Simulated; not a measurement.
# TaTiCN: where the electrons are

For TaTiCN at its listed geometry, this session asks how the density differs from that of free atoms, which states sit where, how expansion changes the bonding charge, how the functional moves the density, where an added electron goes and how the density follows a moved atom.

Program: an electronic-structure code. Level of theory: DFT PBE, scalar-relativistic, plane waves, PAW. These are calculated values, not measurements.

### Step 1. The structure to begin with

Symmetry: R3m, No. 160, trigonal system. Conventional cell: a = 3.093 Å, b = 3.093 Å, c = 15.254 Å, α = 90.00°, β = 90.00°, γ = 120.00°. Ti (site symmetry 3m) is surrounded by 3 C at 2.14 Å and 3 N at 2.23 Å. Ta (site symmetry 3m) is surrounded by 3 C at 2.18 Å and 3 N at 2.23 Å. C (site symmetry 3m) is surrounded by 3 Ti at 2.14 Å and 3 Ta at 2.18 Å. Around N (site symmetry 3m) lie 3 Ti at 2.23 Å and 3 Ta at 2.23 Å.

Coordinates:

```
Ti Ta C N
1.0
     1.54659    0.89292    5.08477
    -1.54659    0.89292    5.08477
     0.00000   -1.78584    5.08477
Ti Ta C N
1 1 1 1
Direct
  0.74561 0.74561 0.74561
  0.25306 0.25306 0.25306
  0.00204 0.00204 0.00204
  0.49929 0.49929 0.49929
```

The structure comes from the Materials Project (structure only).

### Step 2. Ground state at the listed geometry

File input.yaml:

```yaml
crystal:
  lattice:
    - [1.5465851296, 0.8929213409, 5.0847664385]
    - [-1.5465851296, 0.8929213409, 5.0847664385]
    - [0.0, -1.7858426818, 5.0847664385]
  atoms:
    - { symbol: Ti, position: [0.745608, 0.745608, 0.745608] }
    - { symbol: Ta, position: [0.253059, 0.253059, 0.253059] }
    - { symbol: C, position: [0.002044, 0.002044, 0.002044] }
    - { symbol: "N", position: [0.49929, 0.49929, 0.49929] }
basis:
  ecutwfc: 420
  fft_grid_basis: typed
kpoints:
  mp_grid: { grid: [12, 12, 12] }
hamiltonian:
  xc: pbe
scf:
  occupations: { method: gaussian, width: 0.05 }
output:
  forces: true
  stress: true
  eigenvalues: true
  bader: true
  write_density: true
  volumetric_format: npy
  elf: true
```

Launch:

```sh
$ dft run input.yaml --threads 1 --pin off --max-ram 2560MiB --backend cpu --events-out ev --progress --plain --runs-dir out
```

Log, shortened:

```text
Warning: RAYON_NUM_THREADS=1 ignored (pool sized by the plan → 1); use --threads N
[...]
Pseudopotentials: kind: paw
Pseudopotential: Ti, paw, valence charge 12, recommended cutoff 420 eV (normal), Ti.paw
Pseudopotential: Ta, paw, valence charge 13, recommended cutoff 420 eV (normal), Ta.paw
Pseudopotential: C, paw, valence charge 4, recommended cutoff 420 eV (normal), C.paw
Pseudopotential: N, paw, valence charge 5, recommended cutoff 420 eV (normal), N.paw
Functional definition: PBE
[...]
Crystal: 4 atoms, lattice volume = 42.132 Å³
Basis set: ecut = 420 eV, 821 PW (Γ), exchange–correlation on 80×80×80 points (8 copies of the dense FFT grid, shifted against one another)
Bands: 21, of which v1, the nominal top of the filled ones, is band 17 counted from 1 (16 counted from 0)
Symmetry: 6 space group operations
Space group: R3m (ITA 160), of the structure as read, at distance tolerance 3.5e-5 Å
k-points: 189 of 1728 (time reversal used)
[...]
SCF iter   1: F=—  HF=-13071.185746 eV  |F-HF|=—  |Δ(HF+E_count)|=         —  Δρ=5.72e-3  dr2=3.45e-2  ethr=1.77e-3  ⟨swp⟩=5.3  Hψ=17764  notcnv=0
[...]
SCF iter   7: F=-13071.178834 eV  HF=-13071.178834 eV  |F-HF|=3.37e-9  |Δ(HF+E_count)|=   9.81e-9  Δρ=4.30e-6  dr2=6.81e-9  ethr=2.94e-10  ⟨swp⟩=4.5  Hψ=14277  notcnv=0
[...]
SCF converged after 7 iterations
Free energy (F): -13071.178834 eV
[...]
E sigma→0 (E₀):  -13071.178037 eV
Entropy (-TS):   -0.001592 eV (-0.398 meV/atom)
Fermi energy:    18.128840 eV
[...]
--- Forces (eV/Å), atoms counted from 1 ---
  atom   1  Ti    -0.00000000     0.00000000     0.09341447
  atom   2  Ta     0.00000000    -0.00000000    -0.11215563
  atom   3  C      0.00000000    -0.00000000     0.00073994
  atom   4  N     -0.00000000     0.00000000     0.01800643
[...]
--- Stress (GPa, compression-positive) ---
       -0.369096       0.000000      -0.000000
        0.000000      -0.369096      -0.000000
       -0.000000      -0.000000      -1.670213
  P = ⅓ Tr σ = -0.8028 GPa (-8.028 kbar)
--- Band table (eV; the first three rows and the last of 189) ---
  k-point 0: bands = ["-50.6741", "-39.4348", "-17.3757", "-16.9700", "-16.9700", "-15.7424", "-15.5270", "-15.5270", "1.6250", "6.4319", "9.9216", "12.7853", "12.7853", "16.6646", "16.8402", "16.8402", "17.3569", "17.3569", "17.3628", "18.8712", "18.8712"]
[...]
--- Bader charges: 4 sites ---
  site symbol  charge [e]  shift [e]
     0     Ti      1.7016     0.0005
     1     Ta      1.9548     0.0021
     2      C     -1.9239     0.0014
     3      N     -1.7324     0.0013
  estimated error of the sums over rays = 6.4e-4 e
```

Wall time 42 s (1 thread of Intel Xeon 6975P-C (Granite Rapids), shared host); peak memory 0.52 GiB.

### Step 3. Density, ELF and deformation density


Density in a lattice plane of the grid's cell (edges 3.09 and 15.25 Å, at 0.000 of the third edge), which holds Ti and Ta and C and N.

Values in e/Å³, 12 rows by 6 columns:
```
 0.24  0.22  0.31  0.56  0.31  0.22
 0.18  0.21  0.39  0.58  0.39  0.21
 3.14  4.09  0.51  0.24  0.51  4.09
 0.27  0.30  0.45  0.59  0.45  0.30
 0.19  0.19  0.31  0.59  0.31  0.19
 3.50  2.14  0.39  0.17  0.39  2.14
 0.24  0.25  0.51  1.02  0.51  0.25
 0.21  0.25  0.45  0.62  0.45  0.25
10.12  5.01  0.31  0.19  0.31  5.01
 0.13  0.18  0.39  0.60  0.39  0.18
 0.27  0.28  0.51  1.01  0.51  0.28
 1.71  1.40  0.45  0.26  0.45  1.40
```
Columns run along the first of these edges and rows up along the second, over one cell in 6 and 12 even steps from the bottom left corner. Atoms in the plane (fractional): Ti at (0.00, 0.25), Ta at (0.00, 0.75), C at (0.00, 1.00), N at (0.00, 0.50).

ELF in the same plane.

Ten even steps from ' ' (0.00) to '@' (0.81):
```
@@@@::..::@@
--..........
..::**##**::
##----**----
  %%::--::%%
%%====%%====
::==**##**==
......::....
@@%%..  ..%%
  @@##..##@@
@@##..::..##
::::::--::::
::--******--
**--==%%==--
  %%..::..%%
==..--##--..
..::++##++::
--::..--..::
@@##::::::##
  %%##--##%%
```
Columns run along the first of these edges and rows up along the second, over one cell in 6 and 20 even steps from the bottom left corner. Atoms in the plane (fractional): Ti at (0.00, 0.25), Ta at (0.00, 0.75), C at (0.00, 1.00), N at (0.00, 0.50).

Both are smooth fields of the valence electrons: close to the nuclei they are not physical.

Maxima of ELF outside the ion cores: 0.83 in the shell around N, 0.6 Å from N; 0.81 in the shell around C, 0.7 Å from C.

The reference for the deformation density is the superposition of neutral spherical atoms (taken from a run stopped after its first cycle, not shown).

Deformation density: the crystal less neutral atoms. These are valence pseudo-densities (PAW): inside the atomic spheres they are not the true ones.

Deformation density in a lattice plane of the grid's cell (edges 5.39 and 5.39 Å, at 0.002 of the third edge), which holds C.

Values in 10⁻³ e/Å³, 12 rows by 12 columns:
```
 66.48 127.23  96.70  70.14 -13.96 -49.18 -36.39 -27.20 -38.43 -33.62  16.90  81.40
 83.69  94.93  92.30 100.65  43.86 -35.72 -51.71 -30.42 -21.68 -30.52 -26.85  16.90
 -3.12  62.94 104.57  99.14  69.92  -3.85 -54.32 -39.36 -22.75 -20.45 -30.52 -33.62
-57.77 -42.96  13.66  64.43  63.74  22.07 -47.58 -46.30 -30.47 -22.75 -21.68 -38.43
-50.83 -81.70 -86.63 -54.26   2.93  18.89 -11.68 -58.19 -46.30 -39.36 -30.42 -27.20
-31.13 -61.98 -93.56 -94.92 -98.53 -37.93   3.03 -11.68 -47.58 -54.32 -51.71 -36.39
-36.93 -35.44 -63.66 -75.24 -61.44 -97.68 -37.93  18.89  22.07  -3.85 -35.72 -49.18
-42.12 -35.47 -34.40 -59.27 -63.42 -61.44 -98.53   2.93  63.74  69.92  43.86 -13.96
  3.42 -32.22 -34.21 -34.92 -59.27 -75.24 -94.92 -54.26  64.43  99.14 100.65  70.14
 80.76  11.40 -30.80 -34.21 -34.40 -63.66 -93.56 -86.63  13.66 104.57  92.30  96.70
100.32  76.62  11.40 -32.22 -35.47 -35.44 -61.98 -81.70 -42.96  62.94  94.93 127.23
226.81 100.32  80.76   3.42 -42.12 -36.93 -31.13 -50.83 -57.77  -3.12  83.69  66.48
```
Columns run along the first of these edges and rows up along the second, over one cell in 12 and 12 even steps from the bottom left corner. Atoms in the plane (fractional): C at (0.00, 0.00).

C–Ti (2.14 Å): Δρ is +0.06 e/Å³ at the midpoint. C–Ta (2.18 Å): Δρ is +0.03 e/Å³ at the midpoint, with little build-up between the atoms. N–Ti (2.23 Å): Δρ is +0.03 e/Å³ at the midpoint, with little build-up between the atoms. Outside the cores the largest gain is 0.14 e/Å³, at the edge of the N core regions, and the largest loss 0.09 e/Å³, at the edge of the Ta core regions. The rearranged charge, half the integral of |Δρ|, is about 0.25 e an atom. Bader charges: Ti +1.70, Ta +1.96, C −1.92 and N −1.73 e.

### Step 4. Densities by energy window

The windows are set from the levels of the base run, in eV from its Fermi level.

Edit input.yaml of step 2 so:

```diff
@@ -19,9 +19,27 @@
   occupations: { method: gaussian, width: 0.05 }
+  n_extra_bands: 6
 output:
   forces: true
-  stress: true
+  stress: false
   eigenvalues: true
-  bader: true
-  write_density: true
+  bader: false
+  write_density: false
   volumetric_format: npy
-  elf: true
+  band_densities:
+    - { e_range: [-0.25, 0.25] }
+    - { e_range: [-1.2, 0.0] }
+    - { e_range: [-8.28, -5.5] }
+    - { e_range: [-5.5, -2.75] }
+    - { e_range: [-12.72, -10.99] }
+    - { e_range: [-16.53, -15.15] }
+  dos:
+    e_range: [-30, 8]
+    de: 0.02
+    method: { smearing: { sigma: 0.03, scheme: gaussian } }
+    projected: { site_lists: { C: [C], "N": ["N"], Ta: [Ta], Ti: [Ti] } }
+checkpoint:
+  read: start.run
+  write: ck
+  compress: false
+  write_wavefunctions: false
+  write_every: 100000
```

Launch:

```sh
$ dft run input.yaml --threads 1 --pin off --max-ram 2560MiB --backend cpu --events-out ev --progress --plain --runs-dir out
```

Log, shortened:

```text
Warning: RAYON_NUM_THREADS=1 ignored (pool sized by the plan → 1); use --threads N
scf.n_extra_bands = 6 over 17 filled bands (N_el = 34.0): the run solves 23 bands
[...]
[... 6 set-up lines as earlier in the session ...]
[...]
Crystal: 4 atoms, lattice volume = 42.132 Å³
Basis set: ecut = 420 eV, 821 PW (Γ), exchange–correlation on 80×80×80 points (8 copies of the dense FFT grid, shifted against one another)
Bands: 23, of which v1, the nominal top of the filled ones, is band 17 counted from 1 (16 counted from 0)
[... 1 set-up line as earlier in the session ...]
[...]
Entropy (-TS):   -0.001592 eV (-0.398 meV/atom)
Fermi energy:    18.128846 eV
[...]
--- Forces (eV/Å), atoms counted from 1 ---
  atom   1  Ti    -0.00000000     0.00000000     0.09340483
  atom   2  Ta     0.00000000    -0.00000000    -0.11214398
  atom   3  C      0.00000000    -0.00000000     0.00073901
  atom   4  N     -0.00000000     0.00000000     0.01799708
[...]
--- Band table (eV; the first three rows and the last of 189) ---
[... band rows left out ...]
[...]
--- Band densities, each state counted as filled ---
  window                                       electrons  max residual (eV)  cut levels
  e_range: [-0.25, 0.25]                        0.745370             4.7e-4           0
  e_range: [-1.2, 0]                            1.391204             3.2e-6           0
  e_range: [-8.28, -5.5]                        3.690972             2.3e-6           0
  e_range: [-5.5, -2.75]                        7.950231             2.4e-6           0
  e_range: [-12.72, -10.99]                     2.000000             1.4e-6           0
  e_range: [-16.53, -15.15]                     2.000000             2.4e-6           0
```

It took 8.3 s on 1 thread of Intel Xeon 6975P-C (Granite Rapids), shared host; peak memory 0.54 GiB.

```tsv
window (eV from the Fermi level)	what it holds	electrons a cell	main Löwdin character
−16.5 to −15.2 eV	a separate group of bands (semicore or deep states)	2.00	N 2s (70 %) and Ta 5d (10 %)
−12.7 to −11.0 eV	a separate group of bands	2.00	C 2s (55 %) and Ta 5d (15 %)
−8.3 to −5.5 eV	the lower third of the occupied valence band	3.69	N 2p (40 %), Ta 5d (20 %) and C 2p (15 %)
−5.5 to −2.8 eV	the middle third of the occupied valence band	7.95	C 2p (30 %), N 2p (30 %) and Ta 5d (20 %)
−1.2 to 0.0 eV	the filled states just under the Fermi level	1.39	Ti 3d (40 %), Ta 5d (35 %) and N 2p (15 %)
−0.25 to +0.25 eV	the states at the Fermi level	0.75	Ti 3d (45 %), Ta 5d (35 %) and N 2p (10 %)
```

Density of the states at the Fermi level, scaled to one electron a cell, in a lattice plane of the grid's cell (edges 5.39 and 5.39 Å, at 0.002 of the third edge), which holds C.

Ten even steps from ' ' (4.29 × 10⁻³ per Å³) to '@' (96.48 × 10⁻³ per Å³):
```
::----::..............            ......      ..
..::----::......::::::..                        
  ..::--::::......::----::..                    
      ..::::......::--++==::..                ..
....    ............::==**==::                ..
..::....    ..........--**##==                ..
..::::::..............::==##%%==                
  ..------::............::==%%@@**::....        
  ..::--====----::::......::==##%%**==::..      
    ..::--++++++==--::......::--++****==::..    
      ..::----++****==--........::--======::..  
        ........==**##++::............::----::..
          ....    --****==::..............::::..
..          ....  ..--++++--....................
..              ....::==++==::..................
..                ..::--==++--..    ..::::......
..                  ..::--====::..  ....::--::..
....                    ..::----::..  ....--==::
--......                  ....::::....    ..--==
==--::............            ........      ..::
```
Columns run along the first of these edges and rows up along the second, over one cell in 24 and 20 even steps from the bottom left corner. Atoms in the plane (fractional): C at (0.00, 0.00).

Löwdin projections on the PAW files' atomic orbitals give Ti 3d (45 %), Ta 5d (35 %) and N 2p (10 %). In space (atomic cells sized by Bader volumes) the density divides as Ti about 35 %, Ta about 30 %, C about 20 % and N about 15 %. 

### Step 5. The cell at 112 % of its volume

Fractional coordinates and the k mesh are kept.

Edit input.yaml of step 2 so:

```diff
@@ -2,5 +2,5 @@
   lattice:
-    - [1.5465851296, 0.8929213409, 5.0847664385]
-    - [-1.5465851296, 0.8929213409, 5.0847664385]
-    - [0.0, -1.7858426818, 5.0847664385]
+    - [1.6061268327, 0.9272977592, 5.2805239482]
+    - [-1.6061268327, 0.9272977592, 5.2805239482]
+    - [0.0, -1.8545955184, 5.2805239482]
   atoms:
```

Launch:

```sh
$ dft run input.yaml --threads 1 --pin off --max-ram 2560MiB --backend cpu --events-out ev --progress --plain --runs-dir out
```

Log:

```text
Warning: RAYON_NUM_THREADS=1 ignored (pool sized by the plan → 1); use --threads N
Engine: dft, x86_64-unknown-linux-gnu
[... 6 set-up lines as earlier in the session ...]
  parameter kappa = 0.804
  parameter beta = 0.06672455060314922
  exchange = pbe_x(kappa = kappa, mu = beta*pi^2/3)
  correlation = pbe_c(beta = beta)
Crystal: 4 atoms, lattice volume = 47.188 Å³
Basis set: ecut = 420 eV, 923 PW (Γ), exchange–correlation on 80×80×80 points (8 copies of the dense FFT grid, shifted against one another)
Bands: 21, of which v1, the nominal top of the filled ones, is band 17 counted from 1 (16 counted from 0)
[... 1 set-up line as earlier in the session ...]
Space group: R3m (ITA 160), of the structure as read, at distance tolerance 3.6e-5 Å
k-points: 189 of 1728 (time reversal used)
Non-local potential: Ti, projectors of the file, l = 0: 3, l = 1: 2, l = 2: 3, l = 3: 1
Non-local potential: Ta, projectors of the file, l = 0: 3, l = 1: 2, l = 2: 2, l = 3: 1
Non-local potential: C, projectors of the file, l = 0: 2, l = 1: 2, l = 2: 1
Non-local potential: N, projectors of the file, l = 0: 2, l = 1: 2, l = 2: 1
PAW form: soft (Blöchl's): semilocal exchange-correlation on the pseudo side does not see the compensation charge
PAW one-centre angular grid: Ti, 590 points (default); XC on 64 Gauss nodes
PAW one-centre angular grid: Ta, 590 points (default); XC on 64 Gauss nodes
PAW one-centre angular grid: C, 110 points (default); XC on 64 Gauss nodes
PAW one-centre angular grid: N, 110 points (default); XC on 64 Gauss nodes
Initial density: superposition of atomic densities (neutral atoms: chi_scale 0, normalization atom), corrected by the library's trained network
Initial wavefunctions: pseudopotential atomic-orbital guess
Functional: x = pbe(κ = 0.804, μ = 0.2195149727645171), c = pbe(β = 0.06672455060314922)
SCF iter   1: F=—  HF=-13070.707816 eV  |F-HF|=—  |Δ(HF+E_count)|=         —  Δρ=5.57e-3  dr2=4.31e-2  ethr=1.77e-3  ⟨swp⟩=4.9  Hψ=17495  notcnv=0
preconditioner: auto → Kerker (q_TF=auto, 2.583 Å⁻¹)  [metal: Δε(μ)=0.005 eV  Ē_g=7.428 eV  σ=0.050 eV  W_gap=0.05  n_scr=16 (ndim 8)  ℏωp=22.9 eV  f_vac=0.000  D(μ)=1.48/eV (n_scr^D=10)]
SCF iter   2: F=—  HF=-13070.703062 eV  |F-HF|=—  |Δ(HF+E_count)|=   4.75e-3  Δρ=2.62e-3  dr2=1.30e-2  ethr=1.27e-4  ⟨swp⟩=2.0  Hψ=6116  notcnv=0  defer=10
SCF iter   3: F=—  HF=-13070.700750 eV  |F-HF|=—  |Δ(HF+E_count)|=   2.31e-3  Δρ=8.65e-4  dr2=1.60e-3  ethr=3.83e-5  ⟨swp⟩=2.1  Hψ=4712  notcnv=0  defer=10
SCF iter   4: F=—  HF=-13070.700327 eV  |F-HF|=—  |Δ(HF+E_count)|=   4.23e-4  Δρ=2.76e-4  dr2=7.88e-5  ethr=4.72e-6  ⟨swp⟩=2.0  Hψ=5147  notcnv=0  defer=10
SCF iter   5: F=—  HF=-13070.700311 eV  |F-HF|=—  |Δ(HF+E_count)|=   1.64e-5  Δρ=7.80e-5  dr2=3.30e-6  ethr=2.32e-7  ⟨swp⟩=2.0  Hψ=5673  notcnv=0  defer=10
SCF iter   6: F=—  HF=-13070.700311 eV  |F-HF|=—  |Δ(HF+E_count)|=   5.58e-8  Δρ=2.32e-5  dr2=2.26e-7  ethr=9.72e-9  ⟨swp⟩=2.0  Hψ=5616  notcnv=0  defer=10
SCF iter   7: F=-13070.700311 eV  HF=-13070.700311 eV  |F-HF|=4.82e-9  |Δ(HF+E_count)|=   1.10e-8  Δρ=5.56e-6  dr2=1.55e-8  ethr=2.94e-10  ⟨swp⟩=5.2  Hψ=16824  notcnv=0
SCF 1 converged in 7 iterations: F = -13070.700311 eV  dr2 = 1.55e-8
SCF converged after 7 iterations
Free energy (F): -13070.700311 eV
Harris-Foulkes:  -13070.700311 eV  (|F-HF|=4.82e-9)
Internal energy: -13070.698452 eV  (E = F + TS)
E sigma→0 (E₀):  -13070.699381 eV
Entropy (-TS):   -0.001859 eV (-0.465 meV/atom)
Fermi energy:    15.938891 eV
--- Per-component energies (eV) ---
  E_band       = -237.771237
  E_kinetic    = 847.289800
  E_local      = -1523.116391  (includes V_loc(G=0)·N_el)
  E_nonlocal   = 90.677366
  E_hartree    = 556.932577
  E_xc         = -422.983497
  E_vxc        = -460.591793  (∫ρ·V_xc dr)
  E_paw        = -9667.876470  (= ΣΔE_a)
  E_vpaw       = -305.893862  (= ΣTr[D̂ρ^β])
  E_aug_tail   = 0.000365  (compensation charges beyond the density's cutoff)
  E_ewald      = -2951.622201
  E_smearing   = -0.001859  (= −TS)
  E_closure    = 0.000000  (closes the sum)
  Σ components = -13070.700311   (vs F -13070.700311, Δ=0.00e0)
--- Forces (eV/Å), atoms counted from 1 ---
  atom   1  Ti    -0.00000000    -0.00000000    -0.34037793
  atom   2  Ta     0.00000000     0.00000000     0.29443834
  atom   3  C      0.00000000    -0.00000000    -0.40131899
  atom   4  N     -0.00000000    -0.00000000     0.44727985
  max |Σ_I F_I| component: 2.13e-5 eV/Å
--- Stress (GPa, compression-positive) ---
      -26.590593       0.000000       0.000000
        0.000000     -26.590593       0.000000
        0.000000       0.000000     -27.228054
  P = ⅓ Tr σ = -26.8031 GPa (-268.031 kbar)
--- Band table (eV; the first three rows and the last of 189) ---
  k-point 0: bands = ["-53.1635", "-41.8584", "-19.6967", "-19.4539", "-19.4539", "-18.1386", "-17.9678", "-17.9678", "0.1373", "4.4763", "8.4433", "11.1787", "11.1787", "14.6145", "14.7712", "14.7712", "15.2827", "15.2827", "15.2850", "16.5524", "16.5524"]
  k-point 1: bands = ["-53.1620", "-41.8567", "-19.6900", "-19.4830", "-19.4605", "-18.1376", "-17.9830", "-17.9712", "0.2185", "4.4629", "8.6058", "11.1841", "11.2391", "13.8152", "14.1649", "14.2772", "15.2405", "15.7345", "15.7746", "16.7612", "17.2020"]
  k-point 2: bands = ["-53.1579", "-41.8520", "-19.6719", "-19.5618", "-19.4784", "-18.1351", "-18.0244", "-17.9806", "0.4328", "4.4653", "9.0321", "11.1565", "11.3912", "12.4792", "13.4714", "13.6727", "15.1360", "16.2781", "16.3862", "17.2035", "17.2713"]
  k-point 188: bands = ["-53.1635", "-41.8584", "-19.6746", "-19.4536", "-19.4536", "-18.1678", "-17.9681", "-17.9681", "0.4026", "3.7294", "10.6548", "11.4724", "11.8482", "11.8482", "12.8590", "12.8590", "16.1496", "16.1496", "16.3818", "16.7371", "16.7371"]
--- Bader charges: 4 sites ---
  site symbol  charge [e]  shift [e]
     0     Ti      1.7202     0.0007
     1     Ta      1.9436     0.0039
     2      C     -1.9325     0.0026
     3      N     -1.7313     0.0020
  estimated error of the sums over rays = 6.8e-4 e
```

Wall time 39 s (1 thread of Intel Xeon 6975P-C (Granite Rapids), shared host); peak memory 0.55 GiB.

Deformation density at this volume.

Deformation density in a lattice plane of the grid's cell (edges 5.60 and 5.60 Å, at 0.002 of the third edge), which holds C.

Values in 10⁻³ e/Å³, 12 rows by 12 columns:
```
 37.33  89.79  79.36  64.25 -12.13 -43.91 -31.64 -22.07 -30.80 -26.41  17.31  70.53
 75.51  75.86  67.31  88.95  41.43 -30.49 -46.92 -27.50 -17.79 -23.64 -20.17  17.31
 -0.22  59.80  94.13  86.03  64.14  -0.89 -47.38 -37.79 -21.16 -16.76 -23.64 -26.41
-49.23 -36.10  17.79  61.71  57.67  20.74 -39.48 -43.20 -31.75 -21.16 -17.79 -30.80
-42.14 -72.79 -78.45 -45.39   5.79  17.99  -9.16 -49.89 -43.20 -37.79 -27.50 -22.07
-24.80 -53.50 -87.98 -94.73 -89.81 -31.05   4.66  -9.16 -39.48 -47.38 -46.92 -31.64
-30.91 -28.85 -56.32 -76.78 -70.18 -92.37 -31.05  17.99  20.74  -0.89 -30.49 -43.91
-36.95 -29.27 -28.08 -53.17 -68.58 -70.18 -89.81   5.79  57.67  64.14  41.43 -12.13
  3.20 -27.56 -27.78 -28.63 -53.17 -76.78 -94.73 -45.39  61.71  86.03  88.95  64.25
 72.15   9.96 -26.04 -27.78 -28.08 -56.32 -87.98 -78.45  17.79  94.13  67.31  79.36
 77.53  67.18   9.96 -27.56 -29.27 -28.85 -53.50 -72.79 -36.10  59.80  75.86  89.79
191.37  77.53  72.15   3.20 -36.95 -30.91 -24.80 -42.14 -49.23  -0.22  75.51  37.33
```
Columns run along the first of these edges and rows up along the second, over one cell in 12 and 12 even steps from the bottom left corner. Atoms in the plane (fractional): C at (0.00, 0.00).

*Where does charge go when the atoms form this crystal?*

C–Ti (2.22 Å): Δρ is +0.06 e/Å³ at the midpoint.
C–Ta (2.27 Å): Δρ is +0.03 e/Å³ at the midpoint.
N–Ti (2.31 Å): Δρ is +0.03 e/Å³ at the midpoint: little charge gathers at the midpoint.
Outside the cores the largest gain is 0.13 e/Å³, at the edge of the N core regions, and the largest loss 0.09 e/Å³, at the edge of the Ta core regions.
In all about 0.25 e an atom is rearranged against the free atoms.
Bader charges: Ti +1.72, Ta +1.94, C −1.93 and N −1.73 e.

*Does the calculation give a gap?*

It is metallic at this level of theory.

(Continued in part 2 of 2.)
